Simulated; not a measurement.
# TaN: response to strain

Aim: deform TaN (equal xx and yy strain of -2 %) and compute stress, forces and field gradients with LAPW, PAW and all-electron datasets made for the crystal.

Program: an electronic-structure code. Level of theory: DFT PBEsol, scalar-relativistic. These are calculated values, not measurements.

### 1 The starting structure

It takes space group P-62m (No. 189, hexagonal). Conventional cell: a = 5.196 Å, b = 5.196 Å, c = 2.911 Å, α = 90.00°, β = 90.00°, γ = 120.00°. Ta (site symmetry -6) has 6 N at 2.16 Å as nearest neighbours. Around Ta (site symmetry -62m) lie 3 N at 2.04 Å. Around N (site symmetry m2m) lie 5 Ta at 2.04 to 2.16 Å.

Structure file:

```cif
data_structure
_symmetry_space_group_name_H-M 'P-62m'
_symmetry_Int_Tables_number 189
_cell_length_a 5.1960
_cell_length_b 5.1960
_cell_length_c 2.9110
_cell_angle_alpha 90.000
_cell_angle_beta 90.000
_cell_angle_gamma 120.000
_cell_volume 68.06
loop_
_atom_site_label
_atom_site_type_symbol
_atom_site_symmetry_multiplicity
_atom_site_Wyckoff_symbol
_atom_site_fract_x
_atom_site_fract_y
_atom_site_fract_z
_atom_site_occupancy
Ta1 Ta 2 d 0.33333 0.66667 0.50000 1
Ta2 Ta 1 a 0.00000 0.00000 0.00000 1
N1 N 3 f 0.39285 0.00000 0.00000 1
```

The file gives the conventional cell by its symmetry; the runs use the cell typed in the input.

Atoms are numbered in the order of the input: Ta1, Ta2, Ta3, N4, N5, N6.

### 2 After the deformation

Space group P-62m before, P-62m after.

### 3 Full-potential LAPW

Input file input.yaml:

```yaml
crystal:
  lattice:
    - [5.0920808496, 0.0, 0.0]
    - [-2.5460404247, 4.4098713738, 0.0]
    - [0.0, 0.0, 2.911]
  atoms:
    - { symbol: Ta, position: [0.3333333333, 0.6666666667, 0.5] }
    - { symbol: Ta, position: [0.6666666667, 0.3333333333, 0.5] }
    - { symbol: Ta, position: [0.0, 0.0, 0.0] }
    - { symbol: "N", position: [0.39285, 0.0, 0.0] }
    - { symbol: "N", position: [0.60715, 0.60715, 0.0] }
    - { symbol: "N", position: [0.0, 0.39285, 0.0] }
kpoints:
  mp_grid: { grid: [6, 6, 9] }
  band_path:
    path:
      - [0.0, 0.0, 0.0]
      - [0.5, 0.0, 0.0]
      - [0.3333333333, 0.3333333333, 0.0]
      - [0.0, 0.0, 0.0]
      - [0.0, 0.0, 0.5]
      - [0.5, 0.0, 0.5]
      - [0.3333333333, 0.3333333333, 0.5]
      - [0.0, 0.0, 0.5]
      - [0.5, 0.0, 0.5]
    npoints: 5
scf:
  occupations: { method: fermi_dirac, width: 0.01 }
hamiltonian:
  xc: pbesol
  pseudopotentials: { kind: all_electron, lapw: { basis_error: 0.001 } }
output:
  forces: true
  stress: true
  eigenvalues: true
```

Launch:

```sh
$ dft run input.yaml --threads 2 --pin off --max-ram 8192MiB --backend cpu --events-out ev --progress --plain --runs-dir out
```

What it wrote (excerpt; [...] marks lines left out):

```text
LAPW: plane waves up to 10.804 Å⁻¹, error target 1.0e-3 eV per atom; small_component_spin mean_spin; N in spheres of 0.833 Å, 7 of its electrons in bands, Dirac shells []; Ta in spheres of 1.168 Å, 45 of its electrons in bands, Dirac shells []
[...]
Pseudopotentials: kind: all_electron
Pseudopotential: Ta, LAPW, valence charge 45, Koelling and Harmon's equation, gaussian nucleus
Pseudopotential: N, LAPW, valence charge 7, Koelling and Harmon's equation, gaussian nucleus
Functional definition: PBEsol
[...]
Crystal: 6 atoms, lattice volume = 65.368 Å³
Basis set: ecut = 444.7005979991668 eV, 1349 PW (Γ), exchange–correlation at level 2
Bands: 94, of which v1, the nominal top of the filled ones, is band 78 counted from 1 (77 counted from 0)
Symmetry: 12 space group operations
Space group: P-62m (ITA 189), of the structure as read, at distance tolerance 4.0e-5 Å
k-points: 35 of 324 (time reversal used)
[...]
SCF iter   1: F=—  HF=-1277797.772859 eV  |F-HF|=—  |Δ(HF+E_count)|=         —  Δρ=1.45e-1  dr2=1.59e1  ethr=1.02e-2  ⟨swp⟩=2.0  Hψ=20171  notcnv=0
[...]
the basis was enlarged: its passes take 1.6 MiB over the memory plan, 2 of 2 planned eigensolver slots
[...]
SCF iter  11: F=-1277791.909845 eV  HF=-1277791.909845 eV  |F-HF|=2.33e-10  |Δ(HF+E_count)|=   2.51e-8  Δρ=4.63e-6  dr2=1.05e-8  ethr=1.09e-10  ⟨swp⟩=2.0  Hψ=9838  notcnv=0
[...]
NSCF: frozen V_eff on 41 k-points
SCF converged after 11 iterations
Free energy (F): -1277791.909845 eV
[...]
E sigma→0 (E₀):  -1277791.909731 eV
Entropy (-TS):   -0.000228 eV (-0.038 meV/atom)
Fermi energy:    25.627064 eV
[...]
--- Forces (eV/Å), atoms counted from 1 ---
  atom   1  Ta    -0.00000000    -0.00000000     0.00000000
  atom   2  Ta    -0.00000000    -0.00000000     0.00000000
  atom   3  Ta     0.00000000     0.00000000     0.00000000
  atom   4  N      0.32686738    -0.00000000     0.00000000
  atom   5  N     -0.16343369    -0.28307545    -0.00000000
  atom   6  N     -0.16343369     0.28307545    -0.00000000
[...]
--- Stress (GPa, compression-positive) ---
       13.527636       0.000000       0.000000
        0.000000      13.527636       0.000000
        0.000000       0.000000       2.752584
  P = ⅓ Tr σ = 9.9360 GPa (99.360 kbar)
--- Band table (eV; the first three rows and the last of 35) ---
[...]
```

It took 2.1 min on 2 threads of Intel Xeon Platinum 8488C (Sapphire Rapids), shared host; peak memory 0.93 GiB.

Result: pressure 9.94 GPa; no gap; largest force 0.327 eV/Å.

### 4 PAW on the default files

Input file input.yaml:

```yaml
crystal:
  lattice:
    - [5.0920808496, 0.0, 0.0]
    - [-2.5460404247, 4.4098713738, 0.0]
    - [0.0, 0.0, 2.911]
  atoms:
    - { symbol: Ta, position: [0.3333333333, 0.6666666667, 0.5] }
    - { symbol: Ta, position: [0.6666666667, 0.3333333333, 0.5] }
    - { symbol: Ta, position: [0.0, 0.0, 0.0] }
    - { symbol: "N", position: [0.39285, 0.0, 0.0] }
    - { symbol: "N", position: [0.60715, 0.60715, 0.0] }
    - { symbol: "N", position: [0.0, 0.39285, 0.0] }
kpoints:
  mp_grid: { grid: [6, 6, 9] }
scf:
  occupations: { method: fermi_dirac, width: 0.01 }
hamiltonian:
  xc: pbesol
  pseudopotentials: { kind: paw }
output:
  forces: true
  stress: true
  eigenvalues: true
  efg: { contact_densities: true }
  write_density: true
  write_potential: true
  elf: true
  volumetric_format: npy
```

Launch:

```sh
$ dft run input.yaml --threads 2 --pin off --max-ram 8192MiB --backend cpu --events-out ev --progress --plain --runs-dir out
```

What it wrote:

```text
Ta: output.efg is read without spin–orbit coupling, which moves field gradients at and beside such atoms by some per cent and up to a factor of two; PAW files take it under magnetization.noncollinear and magnetization.spin_orbit
Engine: dft
Pseudopotentials: kind: paw
Pseudopotential: Ta, paw, valence charge 13, recommended cutoff 420 eV (normal)
Pseudopotential: N, paw, valence charge 5, recommended cutoff 420 eV (normal)
[... 1 set-up line as earlier in the session ...]
  exchange = pbesol_x
  correlation = pbesol_c
Crystal: 6 atoms, lattice volume = 65.368 Å³
Basis set: ecut = 420 eV, 1287 PW (Γ), exchange–correlation on 72×72×40 points (8 copies of the dense FFT grid, shifted against one another)
Bands: 33, of which v1, the nominal top of the filled ones, is band 27 counted from 1 (26 counted from 0)
[... 2 set-up lines as earlier in the session ...]
k-points: 35 of 324 (time reversal used)
Non-local potential: Ta, projectors of the file, l = 0: 3, l = 1: 2, l = 2: 2, l = 3: 1
Non-local potential: N, projectors of the file, l = 0: 2, l = 1: 2, l = 2: 1
PAW form: soft (Blöchl's): semilocal exchange-correlation on the pseudo side does not see the compensation charge
PAW frozen core: Ta, regenerated for the run's functional, and the local potential with it (the file was generated under x = pbe(κ = 0.804, μ = 0.2195149727645171), c = pbe(β = 0.06672455060314922))
PAW frozen core: N, regenerated for the run's functional, and the local potential with it (the file was generated under x = pbe(κ = 0.804, μ = 0.2195149727645171), c = pbe(β = 0.06672455060314922))
PAW one-centre angular grid: Ta, 590 points (default); XC on 64 Gauss nodes
PAW one-centre angular grid: N, 110 points (default); XC on 64 Gauss nodes
Initial density: superposition of atomic densities (neutral atoms: chi_scale 0, normalization atom), corrected by the library's trained network
Initial wavefunctions: pseudopotential atomic-orbital guess
Functional: x = pbesol(κ = 0.804, μ = 0.12345679012345678), c = pbesol(β = 0.046)
SCF iter   1: F=—  HF=-30562.906875 eV  |F-HF|=—  |Δ(HF+E_count)|=         —  Δρ=1.26e-2  dr2=8.77e-2  ethr=1.77e-3  ⟨swp⟩=6.3  Hψ=4859  notcnv=0
preconditioner: auto → Resta (q_TF=auto, 2.643 Å⁻¹)  ε∞=7.7  [insulator: Δε(μ)=0.181 eV  Ē_g=9.750 eV  σ=0.010 eV  W_gap=0.92  n_scr=26 (ndim 8)  ℏωp=25.2 eV  f_vac=0.000  D(μ)=0.57/eV (n_scr^D=0)  ε∞_Penn≈7.7]
SCF iter   2: F=—  HF=-30562.889108 eV  |F-HF|=—  |Δ(HF+E_count)|=   1.78e-2  Δρ=5.27e-3  dr2=1.34e-2  ethr=1.62e-4  ⟨swp⟩=2.0  Hψ=1941  notcnv=0  defer=47
SCF iter   3: F=—  HF=-30562.886696 eV  |F-HF|=—  |Δ(HF+E_count)|=   2.41e-3  Δρ=2.38e-3  dr2=3.18e-3  ethr=2.49e-5  ⟨swp⟩=2.9  Hψ=1742  notcnv=0  defer=53
SCF iter   4: F=—  HF=-30562.885931 eV  |F-HF|=—  |Δ(HF+E_count)|=   7.64e-4  Δρ=3.46e-4  dr2=4.55e-5  ethr=5.89e-6  ⟨swp⟩=2.0  Hψ=1772  notcnv=0  defer=53
SCF iter   5: F=—  HF=-30562.885975 eV  |F-HF|=—  |Δ(HF+E_count)|=   4.35e-5  Δρ=4.78e-5  dr2=1.57e-6  ethr=8.42e-8  ⟨swp⟩=2.5  Hψ=1866  notcnv=0  defer=53
SCF iter   6: F=—  HF=-30562.885975 eV  |F-HF|=—  |Δ(HF+E_count)|=   7.89e-8  Δρ=1.66e-5  dr2=3.44e-7  ethr=2.90e-9  ⟨swp⟩=2.4  Hψ=1708  notcnv=0  defer=53
SCF iter   7: F=-30562.885975 eV  HF=-30562.885975 eV  |F-HF|=1.13e-8  |Δ(HF+E_count)|=   5.36e-8  Δρ=4.39e-6  dr2=1.70e-8  ethr=1.85e-10  ⟨swp⟩=13.5  Hψ=7490  notcnv=0
SCF 1 converged in 7 iterations: F = -30562.885975 eV  dr2 = 1.70e-8
SCF converged after 7 iterations
Free energy (F): -30562.885975 eV
Harris-Foulkes:  -30562.885975 eV  (|F-HF|=1.13e-8)
Internal energy: -30562.885747 eV  (E = F + TS)
E sigma→0 (E₀):  -30562.885861 eV
Entropy (-TS):   -0.000228 eV (-0.038 meV/atom)
Fermi energy:    20.475495 eV
--- Per-component energies (eV) ---
  E_band       = -180.430686
  E_kinetic    = 1505.546686
  E_local      = -1952.234245  (includes V_loc(G=0)·N_el)
  E_nonlocal   = 190.510774
  E_hartree    = 664.889155
  E_xc         = -835.314856
  E_vxc        = -847.076482  (∫ρ·V_xc dr)
  E_paw        = -25187.869755  (= ΣΔE_a)
  E_vpaw       = -406.956409  (= ΣTr[D̂ρ^β])
  E_aug_tail   = 0.000806  (compensation charges beyond the density's cutoff)
  E_ewald      = -4949.139547
  E_core_change = 0.725236  (= ΣΔE_core)
  E_smearing   = -0.000228  (= −TS)
  E_closure    = 0.000000  (closes the sum)
  Σ components = -30562.885975   (vs F -30562.885975, Δ=0.00e0)
--- Forces (eV/Å), atoms counted from 1 ---
  atom   1  Ta    -0.00000000    -0.00000000     0.00000000
  atom   2  Ta    -0.00000000     0.00000000    -0.00000000
  atom   3  Ta     0.00000000     0.00000000    -0.00000000
  atom   4  N      0.34654349    -0.00000000    -0.00000000
  atom   5  N     -0.17327175    -0.30011547    -0.00000000
  atom   6  N     -0.17327175     0.30011547    -0.00000000
  max |Σ_I F_I| component: 2.22e-16 eV/Å
--- Stress (GPa, compression-positive) ---
       13.712093       0.000000       0.000000
        0.000000      13.712093       0.000000
        0.000000       0.000000       2.853518
  P = ⅓ Tr σ = 10.0926 GPa (100.926 kbar)
--- PAW observables at the nuclei: V_zz in 10²¹ V/m², potentials from the cell's mean, atoms counted from 1 ---
  atom   1  Ta V_zz =   -19.769371   η = 0.0000   by run symmetry: allowed
            electrostatic potential = -14500.673594 V   contact ρ = 8144138.357740 e/Å³
  atom   2  Ta V_zz =   -19.769371   η = 0.0000   by run symmetry: allowed
            electrostatic potential = -14500.673594 V   contact ρ = 8144138.357740 e/Å³
  atom   3  Ta V_zz =   +19.824606   η = 0.0000   by run symmetry: allowed
            electrostatic potential = -14501.261599 V   contact ρ = 8144197.733583 e/Å³
  atom   4  N  V_zz =    -1.550077   η = 0.5216   by run symmetry: allowed
            electrostatic potential = -529.360238 V   contact ρ = 1403.805203 e/Å³
  atom   5  N  V_zz =    -1.550077   η = 0.5216   by run symmetry: allowed
            electrostatic potential = -529.360238 V   contact ρ = 1403.805203 e/Å³
  atom   6  N  V_zz =    -1.550077   η = 0.5216   by run symmetry: allowed
            electrostatic potential = -529.360238 V   contact ρ = 1403.805203 e/Å³
--- Band table (eV; the first three rows and the last of 35) ---
  k-point 0: bands = ["-48.7539", "-48.6944", "-48.1253", "-15.6684", "-15.6684", "-15.2688", "-15.2688", "-15.1069", "-14.9680", "-14.8210", "-14.8210", "-14.1965", "1.8409", "4.8390", "4.8390", "10.7950", "13.7689", "13.7689", "13.7939", "14.3294", "14.3294", "15.3409", "15.3409", "16.0293", "16.9442", "18.6653", "19.5486", "19.5486", "20.8555", "20.8555", "22.3865", "22.3865", "22.7038"]
  k-point 1: bands = ["-48.7484", "-48.6891", "-48.1207", "-15.6496", "-15.6496", "-15.2475", "-15.2475", "-15.2189", "-15.0663", "-14.8225", "-14.8225", "-14.2797", "2.0878", "4.7541", "4.7541", "11.2147", "13.4632", "13.4632", "13.9731", "14.3612", "14.3612", "15.2664", "15.2664", "15.3714", "17.4492", "18.9578", "18.9578", "19.2163", "21.6185", "21.6185", "22.4433", "22.4433", "22.8931"]
  k-point 2: bands = ["-48.7345", "-48.6759", "-48.1091", "-15.6018", "-15.6018", "-15.4933", "-15.3085", "-15.1899", "-15.1899", "-14.8297", "-14.8297", "-14.4854", "2.7406", "4.5331", "4.5331", "12.3368", "12.9274", "12.9274", "13.5186", "14.1899", "14.1899", "15.0653", "15.1252", "15.1252", "18.4482", "18.4482", "18.7234", "20.5149", "22.0274", "22.0274", "22.6164", "22.6164", "23.4355"]
  k-point 34: bands = ["-48.6796", "-48.6796", "-48.0872", "-15.8838", "-15.8838", "-15.5931", "-15.2820", "-15.2820", "-14.9848", "-14.8537", "-14.8537", "-14.8227", "3.7204", "4.4713", "4.4713", "12.0658", "12.0658", "12.9566", "12.9566", "12.9848", "13.7710", "13.8473", "16.2994", "16.2994", "17.9006", "17.9006", "18.6218", "22.8405", "22.8405", "23.2333", "23.4831", "23.4831", "24.3751"]
```

Run time: 6 s. Hardware: 2 threads of Intel Xeon Platinum 8488C (Sapphire Rapids), shared host; peak memory 0.46 GiB.

In short: pressure 10.09 GPa; no gap; largest force 0.347 eV/Å; Vzz Ta1 -19.77 (η = 0.00), Ta3 19.82 (η = 0.00), N4 -1.55 (η = 0.52) (10²¹ V/m²).

Density in a lattice plane of the grid's cell (edges 5.09 and 5.09 Å, at 0.000 of the third edge), which holds Ta and N.

Ten even steps from ' ' (0.13 e/Å³) to '@' (4.49 e/Å³):
```
@@@@##--....--++####**==::            ..==%%@@@@
@@**--......--==++++--::              ::==##@@@@
==::      ....::::::..              ..::--++**++
              ....              ........::::::..
                            ..::----::....      
                        ..::==++**++--..        
                      ..::++##%%##++--..        
                    ..::==########==::          
..::::::..          ..::++####**==::..          
==++==--::..        ..::==++==--::..        ..::
####**==::            ..::::::..          ..--++
####**--..                              ..--++##
%%##==..                              ..::==**%%
++--::..                              ..::--++**
::::..                                  ..::----
::::::::..            ......              ......
==++**++--..      ..::::::....              ..::
%%@@@@##==::....::==++++==::..            ..--**
%%@@@@%%==::..--++######++::..          ..--##@@
**%%@@**--::::++##%%####==..            ::##@@%%
```
Columns run along the first of these edges and rows up along the second, over one cell in 24 and 20 even steps from the bottom left corner. Atoms in the plane (fractional): Ta at (0.00, 0.00), N at (0.39, 0.00), N at (0.61, 0.61), N at (0.00, 0.39).

ELF in the same plane.

Values, 12 rows by 12 columns:
```
0.62 0.62 0.36 0.80 0.58 0.73 0.68 0.17 0.10 0.14 0.62 0.58
0.55 0.15 0.44 0.72 0.77 0.63 0.21 0.22 0.45 0.34 0.40 0.62
0.07 0.09 0.21 0.34 0.37 0.23 0.35 0.71 0.80 0.76 0.34 0.14
0.09 0.17 0.20 0.22 0.22 0.37 0.78 0.54 0.48 0.80 0.45 0.10
0.51 0.68 0.63 0.36 0.23 0.64 0.76 0.10 0.54 0.71 0.22 0.17
0.77 0.75 0.78 0.35 0.21 0.68 0.76 0.76 0.78 0.35 0.21 0.68
0.09 0.56 0.72 0.22 0.16 0.50 0.68 0.64 0.37 0.23 0.63 0.73
0.44 0.79 0.46 0.10 0.09 0.16 0.21 0.23 0.22 0.37 0.77 0.58
0.74 0.38 0.15 0.07 0.10 0.22 0.35 0.36 0.22 0.34 0.72 0.80
0.43 0.62 0.54 0.15 0.46 0.72 0.78 0.63 0.20 0.21 0.44 0.36
0.55 0.64 0.62 0.38 0.79 0.56 0.75 0.68 0.17 0.09 0.15 0.62
0.00 0.55 0.43 0.74 0.44 0.09 0.77 0.51 0.09 0.07 0.55 0.62
```
Columns run along the first of these edges and rows up along the second, over one cell in 12 and 12 even steps from the bottom left corner. Atoms in the plane (fractional): Ta at (0.00, 0.00), N at (0.39, 0.00), N at (0.61, 0.61), N at (0.00, 0.39).

Both are smooth fields of the valence electrons: close to the nuclei they are not physical.

The highest ELF values outside the cores: 0.85 in the shell around N, 0.6 Å from N; 0.75 between the atoms, 1.9 Å from Ta.

[end of part 1 of 2]
